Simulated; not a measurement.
# AlAg: element swaps in one structure, part 3 of 3

What happens to the structure of AlAg under Ag → Cu, Al → B? Each swap replaces an element on all its sites; cell and atoms are relaxed again.

DFT PBEsol, scalar-relativistic, plane waves, PAW. The steps go on from the part before.

## Step 5: Relaxing cell and atoms (CuB)

File input.yaml:

```yaml
crystal:
  lattice:
    - [1.2464395061, 0.7196321844, 6.6076829605]
    - [-1.2464395061, 0.7196321844, 6.6076829605]
    - [0.0, -1.4392643687, 6.6076829605]
  atoms:
    - { symbol: B, position: [0.3620692982, 0.3620692982, 0.3620692982] }
    - { symbol: B, position: [0.6379307018, 0.6379307018, 0.6379307018] }
    - { symbol: Cu, position: [0.8875416299, 0.8875416299, 0.8875416299] }
    - { symbol: Cu, position: [0.1124583701, 0.1124583701, 0.1124583701] }
basis:
  ecutwfc: 420
kpoints:
  mp_grid: { grid: [18, 18, 18] }
hamiltonian:
  xc: pbesol
scf:
  occupations: { method: gaussian, width: 0.1 }
output:
  forces: true
  stress: true
  eigenvalues: true
relax:
  adjacent_minimum: "off"
  f_tol: 0.01
  max_steps: 60
  cell: { stress_tol: 0.1 }
```

Launch:

```sh
dft run input.yaml --threads 1 --pin off --max-ram 2560MiB --backend cpu --events-out ev --progress --plain --runs-dir out
```

What it wrote:

```text
Warning: RAYON_NUM_THREADS=1 ignored (pool sized by the plan → 1); use --threads N
basis.fft_grid_basis auto: the FFT boxes are laid along the combinations [[1, 0, -1], [0, 1, -1], [0, 0, 1]] of the cell's own vectors, 2.493, 2.493 and 6.763 Å long. The dense box has 18×18×48 points. Along the cell's own vectors, as sized, it would have 48×48×48, 7.11 times as many. Of the 12 symmetry operations that the crystal satisfies within crystal.symmetry.tolerance (time reversal apart; of a slab, those that keep its plane) the dense box along the cell's own vectors carries 12, and the one as laid loses 8 of those. basis.fft_grid_basis: typed keeps the cell's own vectors: state it where this run's energies or levels are differenced outside the engine with another run's, or held beside a run that keeps those vectors.
Engine: dft, aarch64-unknown-linux-gnu
Pseudopotentials: kind: paw
Pseudopotential: B, paw, valence charge 3, recommended cutoff 420 eV (normal), B.paw
Pseudopotential: Cu, paw, valence charge 19, recommended cutoff 420 eV (normal), Cu.paw
Functional definition: PBEsol
  exchange = pbesol_x
  correlation = pbesol_c
Crystal: 4 atoms, lattice volume = 35.562 Å³
Basis set: ecut = 420 eV, 683 PW (Γ), FFT grids on a1−a3, a2−a3, a3, exchange–correlation on 36×36×96 points (8 copies of the dense FFT grid, shifted against one another)
Bands: 27, of which v1, the nominal top of the filled ones, is band 22 counted from 1 (21 counted from 0)
Symmetry: 12 space group operations
Space group: R-3m (ITA 166), of the structure as read, at distance tolerance 3.3e-5 Å
k-points: 580 of 5832
Non-local potential: B, projectors of the file, l = 0: 2, l = 1: 2, l = 2: 1
Non-local potential: Cu, projectors of the file, l = 0: 3, l = 1: 2, l = 2: 3, l = 3: 1
PAW form: soft (Blöchl's): semilocal exchange-correlation on the pseudo side does not see the compensation charge
PAW frozen core: B, regenerated for the run's functional, and the local potential with it (the file was generated under x = pbe(κ = 0.804, μ = 0.2195149727645171), c = pbe(β = 0.06672455060314922))
PAW frozen core: Cu, regenerated for the run's functional, and the local potential with it (the file was generated under x = pbe(κ = 0.804, μ = 0.2195149727645171), c = pbe(β = 0.06672455060314922))
PAW one-centre angular grid: B, 110 points (default); XC on 64 Gauss nodes
PAW one-centre angular grid: Cu, 590 points (default); XC on 64 Gauss nodes
Initial density: superposition of atomic densities (neutral atoms: chi_scale 0, normalization atom), corrected by the library's trained network
Initial wavefunctions: pseudopotential atomic-orbital guess
Functional: x = pbesol(κ = 0.804, μ = 0.12345679012345678), c = pbesol(β = 0.046)
SCF iter   1: F=—  HF=-13480.677365 eV  |F-HF|=—  |Δ(HF+E_count)|=         —  Δρ=1.81e-2  dr2=1.86e-1  ethr=1.77e-3  ⟨swp⟩=4.2  Hψ=54003  notcnv=0
preconditioner: auto → none  [metal: Δε(μ)=0.002 eV  Ē_g=9.252 eV  σ=0.100 eV  W_gap=0.01  n_scr=4 (ndim 8)  ℏωp=32.9 eV  f_vac=0.000  D(μ)=0.98/eV (n_scr^D=4)  sad-step TF]
SCF iter   2: F=—  HF=-13480.668219 eV  |F-HF|=—  |Δ(HF+E_count)|=   9.15e-3  Δρ=1.31e-2  dr2=2.25e-1  ethr=4.22e-4  ⟨swp⟩=2.0  Hψ=28352  notcnv=0  defer=398
SCF iter   3: F=—  HF=-13480.640440 eV  |F-HF|=—  |Δ(HF+E_count)|=   2.78e-2  Δρ=5.95e-3  dr2=1.28e-2  ethr=4.22e-4  ⟨swp⟩=2.0  Hψ=18346  notcnv=0  defer=398
SCF iter   4: F=—  HF=-13480.637281 eV  |F-HF|=—  |Δ(HF+E_count)|=   3.16e-3  Δρ=2.04e-3  dr2=1.50e-3  ethr=2.92e-5  ⟨swp⟩=2.1  Hψ=24391  notcnv=0  defer=391
SCF iter   5: F=—  HF=-13480.637054 eV  |F-HF|=—  |Δ(HF+E_count)|=   2.27e-4  Δρ=5.13e-4  dr2=3.66e-5  ethr=3.40e-6  ⟨swp⟩=2.0  Hψ=20022  notcnv=0  defer=407
SCF iter   6: F=—  HF=-13480.637058 eV  |F-HF|=—  |Δ(HF+E_count)|=   4.83e-6  Δρ=7.06e-5  dr2=8.92e-7  ethr=8.32e-8  ⟨swp⟩=2.2  Hψ=22100  notcnv=0  defer=407
SCF iter   7: F=-13480.637058 eV  HF=-13480.637058 eV  |F-HF|=1.39e-9  |Δ(HF+E_count)|=   9.37e-8  Δρ=4.26e-6  dr2=4.57e-9  ethr=2.27e-10  ⟨swp⟩=7.3  Hψ=67902  notcnv=0
SCF 1 converged in 7 iterations: F = -13480.637058 eV  dr2 = 4.57e-9
relax step   1: F+E_penalty+E_count = -13480.63705838 eV  Δ(F+E_penalty+E_count) = +0.000e0 eV  max|allowed force component| = 5.702e-2 eV/Å  Δτ_max = 0.0000 Å  P = +0.247 GPa  Ω = 35.562 Å³  (7 SCF iters, dr2 threshold 1.00e-7 eV, accepted)
Crystal: 4 atoms, lattice volume = 35.578 Å³
Basis set: ecut = 420 eV, 671 PW (Γ), FFT grids on a1−a3, a2−a3, a3, exchange–correlation on 36×36×96 points (8 copies of the dense FFT grid, shifted against one another)
Initial density: handed on by an earlier stage of this run
Initial wavefunctions: those handed on with the density
iter 1 solved again at ethr=1.36e-6 eV; its pass at ethr=3.10e-3 eV (dr2=5.98e-4 eV) is discarded
SCF iter   1: F=—  HF=-13480.637534 eV  |F-HF|=—  |Δ(HF+E_count)|=         —  Δρ=7.62e-4  dr2=6.05e-4  ethr=1.36e-6  ⟨swp⟩=2.0  Hψ=71991  notcnv=0
preconditioner: auto → none  [metal: Δε(μ)=0.013 eV  Ē_g=9.209 eV  σ=0.100 eV  W_gap=0.07  n_scr=4 (ndim 8)  ℏωp=32.9 eV  f_vac=0.000  D(μ)=0.89/eV (n_scr^D=4)]
SCF iter   2: F=—  HF=-13480.637469 eV  |F-HF|=—  |Δ(HF+E_count)|=   6.57e-5  Δρ=2.73e-4  dr2=2.81e-5  ethr=1.36e-6  ⟨swp⟩=1.5  Hψ=15957  notcnv=0
SCF iter   3: F=—  HF=-13480.637459 eV  |F-HF|=—  |Δ(HF+E_count)|=   9.25e-6  Δρ=9.00e-5  dr2=7.77e-6  ethr=6.38e-8  ⟨swp⟩=2.0  Hψ=22602  notcnv=0
iter 4 did not close the SCF: its close was put off for the readings that it lacked (scf_convergence_deferred on its scf_iter line)
SCF iter   4: F=-13480.637458 eV  HF=-13480.637458 eV  |F-HF|=1.39e-7  |Δ(HF+E_count)|=   1.67e-6  Δρ=3.27e-5  dr2=2.61e-7  ethr=1.77e-8  ⟨swp⟩=2.0  Hψ=21954  notcnv=0
iter 5 did not close the SCF: its close was put off for the readings that it lacked (scf_convergence_deferred on its scf_iter line)
SCF iter   5: F=-13480.637458 eV  HF=-13480.637458 eV  |F-HF|=6.09e-9  |Δ(HF+E_count)|=   2.66e-8  Δρ=6.17e-6  dr2=1.01e-8  ethr=5.93e-10  ⟨swp⟩=2.1  Hψ=22121  notcnv=0
SCF iter   6: F=-13480.637458 eV  HF=-13480.637458 eV  |F-HF|=2.58e-10  |Δ(HF+E_count)|=   1.02e-9  Δρ=1.95e-6  dr2=3.44e-10  ethr=2.31e-11  ⟨swp⟩=1.8  Hψ=43344  notcnv=0
SCF 2 converged in 6 iterations: F = -13480.637458 eV  dr2 = 3.44e-10
relax step   2: F+E_penalty+E_count = -13480.63745768 eV  Δ(F+E_penalty+E_count) = -3.993e-4 eV  max|allowed force component| = 3.470e-2 eV/Å  Δτ_max = 0.0011 Å  P = +0.074 GPa  Ω = 35.578 Å³  energy of the carried Pulay correction = -1.995e-5 eV  (6 SCF iters, dr2 threshold 4.00e-7 eV, accepted)
Crystal: 4 atoms, lattice volume = 35.570 Å³
iter 1 solved again at ethr=1.40e-6 eV; its pass at ethr=3.10e-3 eV (dr2=6.17e-4 eV) is discarded
SCF iter   1: F=—  HF=-13480.637760 eV  |F-HF|=—  |Δ(HF+E_count)|=         —  Δρ=6.45e-4  dr2=6.27e-4  ethr=1.40e-6  ⟨swp⟩=2.4  Hψ=71504  notcnv=0
preconditioner: auto → none  [metal: Δε(μ)=0.004 eV  Ē_g=9.209 eV  σ=0.100 eV  W_gap=0.02  n_scr=4 (ndim 8)  ℏωp=32.9 eV  f_vac=0.000  D(μ)=0.89/eV (n_scr^D=4)]
SCF iter   2: F=—  HF=-13480.637683 eV  |F-HF|=—  |Δ(HF+E_count)|=   7.67e-5  Δρ=3.60e-4  dr2=3.67e-5  ethr=1.40e-6  ⟨swp⟩=1.8  Hψ=16362  notcnv=0
SCF iter   3: F=—  HF=-13480.637676 eV  |F-HF|=—  |Δ(HF+E_count)|=   7.32e-6  Δρ=1.43e-4  dr2=1.39e-5  ethr=8.33e-8  ⟨swp⟩=2.0  Hψ=22820  notcnv=0
iter 4 did not close the SCF: its close was put off for the readings that it lacked (scf_convergence_deferred on its scf_iter line)
SCF iter   4: F=-13480.637673 eV  HF=-13480.637673 eV  |F-HF|=6.51e-8  |Δ(HF+E_count)|=   3.25e-6  Δρ=3.47e-5  dr2=2.58e-7  ethr=3.16e-8  ⟨swp⟩=2.0  Hψ=21960  notcnv=0
iter 5 did not close the SCF: its close was put off for the readings that it lacked (scf_convergence_deferred on its scf_iter line)
SCF iter   5: F=-13480.637673 eV  HF=-13480.637673 eV  |F-HF|=2.66e-8  |Δ(HF+E_count)|=   6.12e-9  Δρ=7.23e-6  dr2=3.16e-8  ethr=5.86e-10  ⟨swp⟩=2.1  Hψ=24047  notcnv=0
SCF iter   6: F=-13480.637673 eV  HF=-13480.637673 eV  |F-HF|=3.09e-11  |Δ(HF+E_count)|=   4.56e-9  Δρ=1.23e-6  dr2=2.26e-10  ethr=7.18e-11  ⟨swp⟩=2.0  Hψ=46511  notcnv=0
SCF 3 converged in 6 iterations: F = -13480.637673 eV  dr2 = 2.26e-10
relax step   3: F+E_penalty+E_count = -13480.63767292 eV  Δ(F+E_penalty+E_count) = -2.152e-4 eV  max|allowed force component| = 5.429e-3 eV/Å  Δτ_max = 0.0016 Å  P = +0.019 GPa  Ω = 35.570 Å³  energy of the carried Pulay correction = -9.689e-6 eV  (6 SCF iters, dr2 threshold 4.00e-7 eV, accepted)
Initial wavefunctions: pseudopotential atomic-orbital guess (no wavefunctions were taken with the density)
iter 1 solved again at ethr=6.91e-9 eV; its pass at ethr=3.10e-3 eV (dr2=3.04e-6 eV) is discarded
SCF iter   1: F=—  HF=-13480.637694 eV  |F-HF|=—  |Δ(HF+E_count)|=         —  Δρ=1.04e-5  dr2=4.18e-9  ethr=6.91e-9  ⟨swp⟩=3.5  Hψ=100967  notcnv=0
preconditioner: auto → none  [metal: Δε(μ)=0.003 eV  Ē_g=9.204 eV  σ=0.100 eV  W_gap=0.01  n_scr=4 (ndim 8)  ℏωp=32.9 eV  f_vac=0.000  D(μ)=0.89/eV (n_scr^D=4)]
SCF iter   2: F=—  HF=-13480.637696 eV  |F-HF|=—  |Δ(HF+E_count)|=   2.18e-6  Δρ=5.25e-6  dr2=1.13e-9  ethr=9.50e-12  ⟨swp⟩=2.0  Hψ=26040  notcnv=0
SCF iter   3: F=—  HF=-13480.637696 eV  |F-HF|=—  |Δ(HF+E_count)|=   2.54e-9  Δρ=1.39e-6  dr2=3.28e-10  ethr=2.56e-12  ⟨swp⟩=2.0  Hψ=22692  notcnv=0
iter 4 did not close the SCF: its close was put off for the readings that it lacked (scf_convergence_deferred on its scf_iter line)
SCF iter   4: F=-13480.637696 eV  HF=-13480.637696 eV  |F-HF|=1.82e-11  |Δ(HF+E_count)|=  7.64e-11  Δρ=1.53e-7  dr2=2.06e-11  ethr=1.00e-12  ⟨swp⟩=2.0  Hψ=22343  notcnv=0
iter 5 did not close the SCF: its close was put off for the readings that it lacked (scf_convergence_deferred on its scf_iter line)
SCF iter   5: F=-13480.637696 eV  HF=-13480.637696 eV  |F-HF|=1.82e-12  |Δ(HF+E_count)|=  5.46e-12  Δρ=8.49e-8  dr2=1.20e-12  ethr=1.00e-12  ⟨swp⟩=1.0  Hψ=15660  notcnv=0
iter 6 did not close the SCF: its close was put off for the readings that it lacked (scf_convergence_deferred on its scf_iter line)
SCF iter   6: F=-13480.637696 eV  HF=-13480.637696 eV  |F-HF|=1.82e-12  |Δ(HF+E_count)|=    0.00e0  Δρ=1.45e-8  dr2=3.68e-14  ethr=1.00e-12  ⟨swp⟩=1.0  Hψ=15660  notcnv=0
iter 7 did not close the SCF: its close was put off for the readings that it lacked (scf_convergence_deferred on its scf_iter line)
SCF iter   7: F=-13480.637696 eV  HF=-13480.637696 eV  |F-HF|=5.46e-12  |Δ(HF+E_count)|=  1.82e-12  Δρ=4.05e-9  dr2=6.84e-15  ethr=1.00e-12  ⟨swp⟩=1.0  Hψ=15660  notcnv=0
SCF iter   8: F=-13480.637696 eV  HF=-13480.637696 eV  |F-HF|=0.00e0  |Δ(HF+E_count)|=    0.00e0  Δρ=1.19e-9  dr2=3.87e-16  ethr=1.00e-12  ⟨swp⟩=1.0  Hψ=33640  notcnv=0
SCF 4 converged in 8 iterations: F = -13480.637696 eV  dr2 = 3.87e-16
relax step   4: F+E_penalty+E_count = -13480.63769646 eV  Δ(F+E_penalty+E_count) = -2.354e-5 eV  max|allowed force component| = 5.511e-3 eV/Å  Δτ_max = 0.0000 Å  P = +0.021 GPa  Ω = 35.570 Å³  stress off target by 3.59e-2 GPa  SCF on the basis re-selected at this cell (its energy is not comparable with the rows above)  (8 SCF iters)
basis re-selected at this cell: Δ(F+E_penalty+E_count) = -2.354e-5 eV, ΔP = +0.002 GPa vs the last step (what re-selecting the basis moved, of the pressure what is left beyond the Pulay correction that the steps carried, after the strain that the cell walked since its last selection, with what the two solves' SCF thresholds leave and, on support functions, any second-order correction that the steps lacked; it is no measure of the basis error at this ecutwfc). This SCF's stress stands 3.59e-2 GPa from its target on what of the cell is left free (relax.cell.stress_tol is 1.00e-1 GPa) and its largest allowed force component is 5.51e-3 eV/Å (relax.f_tol is 1.00e-2 eV/Å): within both
SCF converged after 8 iterations
Free energy (F): -13480.637696 eV
Harris-Foulkes:  -13480.637696 eV  (|F-HF|=0.00e0)
Internal energy: -13480.633256 eV  (E = F + TS)
E sigma→0 (E₀):  -13480.635476 eV
Entropy (-TS):   -0.004441 eV (-1.110 meV/atom)
Fermi energy:    15.631588 eV
--- Per-component energies (eV) ---
  E_band       = -731.309504
  E_kinetic    = 693.022224
  E_local      = -10600.116449  (includes V_loc(G=0)·N_el)
  E_nonlocal   = 800.921582
  E_hartree    = 4787.676221
  E_xc         = -243.016548
  E_vxc        = -308.381512  (∫ρ·V_xc dr)
  E_paw        = -3396.897826  (= ΣΔE_a)
  E_vpaw       = -892.108307  (= ΣTr[D̂ρ^β])
  E_aug_tail   = 0.000515  (compensation charges beyond the density's cutoff)
  E_ewald      = -5522.664801
  E_core_change = 0.441826  (= ΣΔE_core)
  E_smearing   = -0.004441  (= −TS)
  E_closure    = -0.000000  (closes the sum)
  Σ components = -13480.637696   (vs F -13480.637696, Δ=0.00e0)
--- Forces (eV/Å), atoms counted from 1 ---
  atom   1  B      0.00000000     0.00000000     0.00551078
  atom   2  B     -0.00000000    -0.00000000    -0.00551078
  atom   3  Cu     0.00000000     0.00000000     0.00415634
  atom   4  Cu     0.00000000    -0.00000000    -0.00415634
  max |Σ_I F_I| component: 2.31e-18 eV/Å
--- Stress (GPa, compression-positive) ---
        0.035878       0.000000       0.000000
        0.000000       0.035878      -0.000000
        0.000000      -0.000000      -0.009470
  P = ⅓ Tr σ = 0.0208 GPa (0.208 kbar)
--- Band table (eV; the first three rows and the last of 580) ---
  k-point 0: bands = ["-97.3643", "-97.3587", "-54.9570", "-54.9096", "-54.7912", "-54.7912", "-54.7853", "-54.7853", "1.0816", "5.7736", "6.8720", "10.5201", "11.6147", "12.0046", "12.0046", "12.0285", "12.0285", "12.7579", "12.7579", "12.9941", "12.9941", "13.8626", "20.0894", "21.5019", "21.5019", "25.5056", "25.5056"]
  k-point 1: bands = ["-97.3638", "-97.3583", "-54.9563", "-54.9095", "-54.7946", "-54.7922", "-54.7887", "-54.7860", "1.1630", "5.8511", "6.9811", "10.5570", "11.6040", "11.9739", "12.0024", "12.0445", "12.0631", "12.7049", "12.7418", "12.8130", "12.9924", "14.1863", "20.0779", "21.1388", "21.2724", "25.4204", "25.6183"]
  k-point 2: bands = ["-97.3626", "-97.3573", "-54.9542", "-54.9094", "-54.8042", "-54.7984", "-54.7948", "-54.7883", "1.4067", "6.0832", "7.3011", "10.6603", "11.5458", "11.8912", "11.9342", "12.1587", "12.1630", "12.4270", "12.7007", "12.7610", "12.9856", "14.7971", "19.6753", "20.5899", "20.7130", "25.0989", "25.8152"]
  k-point 579: bands = ["-97.3642", "-97.3587", "-54.9570", "-54.9096", "-54.7912", "-54.7912", "-54.7852", "-54.7852", "1.1544", "4.8420", "8.7983", "10.0301", "11.6545", "11.9981", "11.9981", "12.0356", "12.0356", "12.3932", "12.7525", "12.7525", "12.9988", "12.9988", "21.5100", "21.5100", "22.7303", "25.4832", "25.4832"]
--- Relaxed structure (3 steps of the walk, 3 accepted, 1 SCFs on fresh bases) ---
  F+E_penalty+E_count = -13480.63769646 eV   max|allowed force component| = 5.511e-3 eV/Å   (the final SCF, on the basis selected at the relaxed cell)
  cell:  # Å, volume = 35.5698 Å³
    - [1.2441900515153872, 0.7183334611821928, 6.633112924335532]
    - [-1.2441900515153872, 0.7183334611821928, 6.633112924335532]
    - [-1.2018231286048682e-32, -1.436666922314195, 6.633112924340968]
  atoms:
    - { symbol: B, position: [0.3622070111613268, 0.3622070111613268, 0.3622070111613268] }
    - { symbol: B, position: [0.6377929888386733, 0.6377929888386733, 0.6377929888386733] }
    - { symbol: Cu, position: [0.8875596750584303, 0.8875596750584303, 0.8875596750584304] }
    - { symbol: Cu, position: [0.11244032494156977, 0.11244032494156977, 0.11244032494156976] }
```

Run time: 2.3 min. Hardware: 1 thread of Arm Neoverse V1, shared host; peak memory 0.69 GiB.

Relaxation path:

| step | E - E(step 1) (eV/cell) | largest force component (eV/Å) | pressure (GPa) | volume (Å³) |
| --- | --- | --- | --- | --- |
| 1 | 0.0000 | 0.0570 | 0.25 | 35.56 |
| 2 | -0.0004 | 0.0347 | 0.07 | 35.58 |
| 3 | -0.0006 | 0.0054 | 0.02 | 35.57 |
| 4 | -0.0006 | 0.0055 | 0.02 | 35.57 |

Step 1 is the start. Step 4 repeats the geometry before it on a plane-wave basis chosen anew for that cell, so its energy need not be comparable with the rows above.

Lengths and angles in the start's conventional setting:

|  | before | after | change |
| --- | --- | --- | --- |
| a (Å) | 2.493 | 2.488 | -0.2 % |
| b (Å) | 2.493 | 2.488 | -0.2 % |
| c (Å) | 19.823 | 19.899 | +0.4 % |
| volume (Å³/atom) | 8.89 | 8.89 | 0.0 % |
| shortest distance (Å) | 1.836 | 1.840 | +0.2 % |
| space group (0.01 Å) | R-3m | R-3m | same |

The run keeps the 12 symmetry operations of the start, so it could not have lowered the symmetry.

## Step 6: Side by side

Lengths are those of the vectors of the cell that was run:

| swap | formula | volume (Å³/atom) | a (Å) | b (Å) | c (Å) | gap (eV) | space group | ΔH_f (eV/atom) |
| --- | --- | --- | --- | --- | --- | --- | --- | --- |
| none | AlAg | 16.31 | 9.010 | 9.010 | 9.010 | metal | R-3m (166) | -0.060 |
| Ag → Cu, Al → In | InCu | 17.87 | 8.626 | 8.626 | 8.626 | metal | R-3m (166) | 0.208 |
| Ag → Au | AlAu | 16.69 | 8.573 | 8.573 | 8.573 | metal | R-3m (166) | -0.201 |
| Ag → Cu, Al → B | CuB | 8.89 | 6.787 | 6.787 | 6.787 | metal | R-3m (166) | 0.561 |

Lengths are those of the computed cell. ΔH_f is taken against the elements in their standard states, computed with the same functional; temperature and zero-point motion are left out. Rows of earlier swaps come from the sessions before.

## Step 7: What came out

The summary covers parts 1 to 3.

| quantity | value |
| --- | --- |
| Ag → Cu, Al → B (CuB) | 8.89 Å³/atom, gap none (metal), ΔH_f +0.56 eV/atom |

What this shows: The volume per atom runs from -45.5 % (CuB) to +9.6 % (InCu) against the relaxed parent. All of them are metals at this level. AlAu has the lowest formation energy in this structure (-0.20 eV/atom). InCu and CuB lie above the elements, so they would not form from them in this structure. A negative value alone does not show stability: other structures and competing compounds were not computed.
